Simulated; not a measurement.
# BFGeH4O: one molecule under many settings, part 2 of 2

Gaussian basis; the settings change from run to run. The steps go on from the part before.

## Step 6: PBE0-DH/def2-TZVP

Options: multiplicity 3.

The input, in.yaml:

```yaml
crystal:
  periodic: [false, false, false]
  atoms:
    - {symbol: F, position_ang: [2.430632, -0.608188, -1.252745]}
    - {symbol: B, position_ang: [1.456453, -0.009546, -0.577032]}
    - {symbol: O, position_ang: [0.291770, -0.651038, -0.436441]}
    - {symbol: Ge, position_ang: [-1.167964, -0.066565, 0.427699]}
    - {symbol: H, position_ang: [1.675117, 1.082287, -0.125475]}
    - {symbol: H, position_ang: [-0.871355, 1.330670, 0.989412]}
    - {symbol: H, position_ang: [-1.434252, -1.090459, 1.535217]}
    - {symbol: H, position_ang: [-2.288303, -0.044362, -0.616335]}
basis:
  gaussian: {orbitals: def2-TZVP}
magnetization: {spin_polarized: true, initial_magnetization: 2}
hamiltonian: {xc: {name: PBE0-DH}}
```

On the command line:

```sh
> dft run in.yaml --threads 2 --pin off --events-out ev --progress --plain --max-ram 4352MiB
```

Log (excerpt; [...] marks lines left out):

```text
Functional definition: PBE0-DH
  name "PBE0-DH"
  cite "Brémond & Adamo, J. Chem. Phys. 135, 024106 (2011) doi:10.1063/1.3604569"
  cite "Perdew, Burke & Ernzerhof, Phys. Rev. Lett. 77, 3865 (1996) doi:10.1103/PhysRevLett.77.3865"
[...]
1134 factors; integrals over basis functions are off by at most 9.9e-4 eV
[...]
mean field -62002.48210691 eV, -2278.5491906372 hartree, gradient 8.1e-6 eV, S^2 2.014096; 19 other end points of the search recorded, 0 dependent functions left out
12 core orbitals not correlated: weight in the atoms' cores, before any rotation towards them, 1.000 or more for the frozen orbitals, at most 0.000 for the correlated occupied ones
reference -62002.48213081 eV, -2278.5491915154 hartree; 18, 16 occupied and 135, 137 virtual orbitals, 1134 factors
second order -27.50004733 eV of doubles, -0.00000000 eV of singles
Total energy: -62005.91963673 eV, -2278.6755175278 hartree
```

It took 75 s on 2 threads of Arm Neoverse V2, shared host; peak memory 0.66 GiB.

⟨S²⟩ 2.014.

## Step 7: B2PLYP/6-31G

This run has finite nuclei.

Edit in.yaml of step 6 so:

```diff
@@ -12,4 +12,4 @@
 basis:
-  gaussian: {orbitals: def2-TZVP}
-magnetization: {spin_polarized: true, initial_magnetization: 2}
-hamiltonian: {xc: {name: PBE0-DH}}
+  gaussian: {orbitals: 6-31G, nuclear_model: gaussian}
+hamiltonian: {xc: {name: B2PLYP}}
+output: {forces: true}
```

Launched as before.

Log (excerpt; [...] marks lines left out):

```text
Functional definition: B2PLYP
  name "B2PLYP"
  cite "Grimme, J. Chem. Phys. 124, 034108 (2006) doi:10.1063/1.2148954"
  cite "Becke, Phys. Rev. A 38, 3098 (1988) doi:10.1103/PhysRevA.38.3098"
  cite "Lee, Yang & Parr, Phys. Rev. B 37, 785 (1988) doi:10.1103/PhysRevB.37.785"
[...]
656 factors; integrals over basis functions are off by at most 4.5e-4 eV
[...]
mean field -61994.17693110 eV, -2278.2439810556 hartree, gradient 7.1e-6 eV, S^2 0.000000; 0 other end points of the search recorded, 0 dependent functions left out
12 core orbitals not correlated: weight in the atoms' cores, before any rotation towards them, 1.000 or more for the frozen orbitals, at most 0.000 for the correlated occupied ones
reference -61994.17707921 eV, -2278.2439864985 hartree; 17, 17 occupied and 35, 35 virtual orbitals, 656 factors
second order -17.09653289 eV of doubles, -0.00000000 eV of singles
[...]
Total energy: -61998.79314309 eV, -2278.4136237172 hartree
Atom 0 at     2.430632    -0.608188    -1.252745 Å, force     1.650266    -0.835448    -1.058373 eV/Å
Atom 1 at     1.456453    -0.009546    -0.577032 Å, force    -0.304795     1.259933     0.739426 eV/Å
Atom 2 at     0.291770    -0.651038    -0.436441 Å, force    -0.493476    -0.288736     0.051378 eV/Å
Atom 3 at    -1.167964    -0.066565     0.427699 Å, force    -0.696460    -0.081378     0.233632 eV/Å
Atom 4 at     1.675117     1.082287    -0.125475 Å, force    -0.060579    -0.173034    -0.061835 eV/Å
Atom 5 at    -0.871355     1.330670     0.989412 Å, force     0.018013     0.085912     0.034893 eV/Å
Atom 6 at    -1.434252    -1.090459     1.535217 Å, force    -0.045806     0.003151     0.057679 eV/Å
Atom 7 at    -2.288303    -0.044362    -0.616335 Å, force    -0.067162     0.029601     0.003200 eV/Å
Dipole moment:    -0.577261     0.316878     0.383213 e Å
```

It took 2.9 s on 2 threads of Arm Neoverse V2, shared host.

Largest force 2.131 eV/Å, dipole 3.66 D.

## Step 8: r2SCAN0/pcseg-2

Set apart from the defaults: unrestricted orbitals.

Edit in.yaml of step 7 so:

```diff
@@ -12,4 +12,5 @@
 basis:
-  gaussian: {orbitals: 6-31G, nuclear_model: gaussian}
-hamiltonian: {xc: {name: B2PLYP}}
+  gaussian: {orbitals: pcseg-2}
+magnetization: {spin_polarized: true, initial_magnetization: 0}
+hamiltonian: {xc: {name: r2SCAN0}}
 output: {forces: true}
```

Same command.

Log (excerpt; [...] marks lines left out):

```text
Functional definition: r2SCAN0
  name "r2SCAN0"
  cite "Bursch, Neugebauer, Ehlert & Grimme, J. Chem. Phys. 156, 134105 (2022) doi:10.1063/5.0086040"
  cite "Furness, Kaplan, Ning, Perdew & Sun, J. Phys. Chem. Lett. 11, 8208 (2020) doi:10.1021/acs.jpclett.0c02405"
  cite "Furness, Kaplan, Ning, Perdew & Sun, J. Phys. Chem. Lett. 11, 9248 (2020) doi:10.1021/acs.jpclett.0c03077"
  parent r2scan
[...]
1090 factors; their error is unknown
[...]
mean field -62025.83347797 eV, -2279.4073376953 hartree, gradient 4.2e-5 eV, S^2 0.000000; 0 other end points of the search recorded, 0 dependent functions left out
[...]
reference -62025.83349374 eV, -2279.4073382748 hartree; 29, 29 occupied and 160, 160 virtual orbitals, 1090 factors
Total energy: -62025.83349374 eV, -2279.4073382748 hartree
Atom 0 at     2.430632    -0.608188    -1.252745 Å, force    -0.242284     0.151533     0.167954 eV/Å
Atom 1 at     1.456453    -0.009546    -0.577032 Å, force     0.015856    -0.149177    -0.077672 eV/Å
Atom 2 at     0.291770    -0.651038    -0.436441 Å, force     0.024826     0.257977     0.118804 eV/Å
Atom 3 at    -1.167964    -0.066565     0.427699 Å, force     0.082942    -0.065981    -0.065928 eV/Å
Atom 4 at     1.675117     1.082287    -0.125475 Å, force    -0.027451    -0.151377    -0.064179 eV/Å
Atom 5 at    -0.871355     1.330670     0.989412 Å, force    -0.027546    -0.170942    -0.072046 eV/Å
Atom 6 at    -1.434252    -1.090459     1.535217 Å, force     0.034088     0.128633    -0.136291 eV/Å
Atom 7 at    -2.288303    -0.044362    -0.616335 Å, force     0.139569    -0.000666     0.129358 eV/Å
Dipole moment:    -0.488278     0.227706     0.304155 e Å
```

Wall time 11 s (2 threads of Arm Neoverse V2, shared host); peak memory 0.58 GiB.

Largest force 0.331 eV/Å, dipole 2.97 D, ⟨S²⟩ 0.000.

## Step 9: wB97X/def2-mTZVPP

Edit in.yaml of step 8 so:

```diff
@@ -12,5 +12,3 @@
 basis:
-  gaussian: {orbitals: pcseg-2}
-magnetization: {spin_polarized: true, initial_magnetization: 0}
-hamiltonian: {xc: {name: r2SCAN0}}
-output: {forces: true}
+  gaussian: {orbitals: def2-mTZVPP}
+hamiltonian: {xc: {name: wB97X}}
```

The command is unchanged.

Log (excerpt; [...] marks lines left out):

```text
Functional definition: wB97X
  name "wB97X"
  cite "Chai & Head-Gordon, J. Chem. Phys. 128, 084106 (2008) doi:10.1063/1.2834918"
  cite "Becke, J. Chem. Phys. 107, 8554 (1997) doi:10.1063/1.475007"
[...]
  # The coefficients of nought are those of the uniform gas.
[...]
      + exact_x_lr(omega)
[...]
      + integral(e_c_pw_opposite_spin*poly(b97_u_opposite, 1, cos1, cos2, cos3, cos4))
1093 factors; their error is unknown
279 factors; integrals over basis functions are off by at most 9.4e-6 eV
[...]
mean field -62028.90204064 eV, -2279.5201052938 hartree, gradient 2.3e-5 eV, S^2 0.000000; 0 other end points of the search recorded, 0 dependent functions left out
reference -62028.90200771 eV, -2279.5201040836 hartree; 29, 29 occupied and 94, 94 virtual orbitals, 1093 factors
Total energy: -62028.90200771 eV, -2279.5201040836 hartree
```

It took 4.1 s on 2 threads of Arm Neoverse V2, shared host; peak memory 0.32 GiB.

## Step 10: wB97/aug-pcseg-2

Set apart from the defaults: charge +1, multiplicity 2, restricted open-shell orbitals, a grid of angular degree 47.

Edit in.yaml of step 9 so:

```diff
@@ -12,3 +12,6 @@
 basis:
-  gaussian: {orbitals: def2-mTZVPP}
-hamiltonian: {xc: {name: wB97X}}
+  gaussian: {orbitals: aug-pcseg-2, final_grid: {core_spheres: 20, valence_spheres: 16, degree: 47}}
+total_charge: 1
+magnetization: {spin_polarized: false, initial_magnetization: 1}
+hamiltonian: {xc: {name: wB97}}
+output: {forces: true}
```

Same command.

Log (excerpt; [...] marks lines left out):

```text
Functional definition: wB97
  name "wB97"
  cite "Chai & Head-Gordon, J. Chem. Phys. 128, 084106 (2008) doi:10.1063/1.2834918"
  cite "Becke, J. Chem. Phys. 107, 8554 (1997) doi:10.1063/1.475007"
[...]
  # The coefficients of nought are those of the uniform gas.
[...]
      + integral(e_c_pw_opposite_spin*poly(b97_u_opposite, 1, cos1, cos2, cos3, cos4))
1267 factors; their error is unknown
670 factors; integrals over basis functions are off by at most 3.6e-5 eV
[...]
mean field -62021.71693691 eV, -2279.2560576017 hartree, gradient 1.8e-7 eV, S^2 0.750000; 6 other end points of the search recorded, 0 dependent functions left out
[...]
reference -62021.71692127 eV, -2279.2560570269 hartree; 29, 28 occupied and 260, 261 virtual orbitals, 1267 factors
Total energy: -62021.71692127 eV, -2279.2560570269 hartree
Atom 0 at     2.430632    -0.608188    -1.252745 Å, force    -0.590045     0.865317     0.658854 eV/Å
Atom 1 at     1.456453    -0.009546    -0.577032 Å, force     3.295998    -2.183675    -2.358812 eV/Å
Atom 2 at     0.291770    -0.651038    -0.436441 Å, force     0.312966     1.293665     0.497779 eV/Å
Atom 3 at    -1.167964    -0.066565     0.427699 Å, force    -3.743248    -0.569194     1.202216 eV/Å
Atom 4 at     1.675117     1.082287    -0.125475 Å, force    -0.520691     0.370109     0.380493 eV/Å
Atom 5 at    -0.871355     1.330670     0.989412 Å, force     0.541002    -0.039350    -0.232131 eV/Å
Atom 6 at    -1.434252    -1.090459     1.535217 Å, force     0.305411     0.188749    -0.190542 eV/Å
Atom 7 at    -2.288303    -0.044362    -0.616335 Å, force     0.398605     0.074378     0.042144 eV/Å
Dipole moment:    -0.040635     0.396923     0.211254 e Å
```

Run time: 2.5 min. Hardware: 2 threads of Arm Neoverse V2, shared host; peak memory 1.6 GiB.

Largest force 4.604 eV/Å.

## Step 11: The runs in one table

| level | charge | multiplicity | geometry | functions | energy (eV) | time |
| --- | --- | --- | --- | --- | --- | --- |
| CCSD(T)/cc-pVDZ | 1 | 2 | shaken | 89 | -61959.305 | 2.9 min |
| wB97X/def2-SVP | 0 | 1 | shaken | 94 | -62015.237 | 3.9 s |
| PBEsol/def2-SVP | 0 | 1 | relaxed | 94 | -61941.383 | 4 s |
| HSE06/cc-pVDZ | -1 | 2 | relaxed | 89 | -62010.740 | 2.2 s |
| PBE0-DH/def2-TZVP | 0 | 3 | relaxed | 165 | -62005.920 | 75 s |
| B2PLYP/6-31G | 0 | 1 | relaxed | 64 | -61998.793 | 2.9 s |
| r2SCAN0/pcseg-2 | 0 | 1 | relaxed | 189 | -62025.833 | 11 s |
| wB97X/def2-mTZVPP | 0 | 1 | relaxed | 123 | -62028.902 | 4.1 s |
| wB97/aug-pcseg-2 | 1 | 2 | relaxed | 289 | -62021.717 | 2.5 min |

## Step 12: Outcome

What follows sums up all 2 parts.

```
                                         quantity                     value
                                             runs                         9
                                         quickest      HSE06/cc-pVDZ, 2.2 s
                                          slowest  CCSD(T)/cc-pVDZ, 2.9 min
spread of total energies, same state and geometry                   87.5 eV
                  dipole, same state and geometry            2.73 to 3.66 D
```

**Reading.** Run time spans a factor of 80, from HSE06/cc-pVDZ to CCSD(T)/cc-pVDZ. The jobs differ in tasks and options as well as level. Total energies at one charge and spin differ by 88 eV between levels, so only differences within one level mean anything. At the PBE0-D4/def2-TZVP geometry and in the same state, runs without warnings or point charges leave forces up to 2.13 eV/Å (B2PLYP/6-31G). At that geometry and state the dipole changes by 34 % between the lowest and highest value.
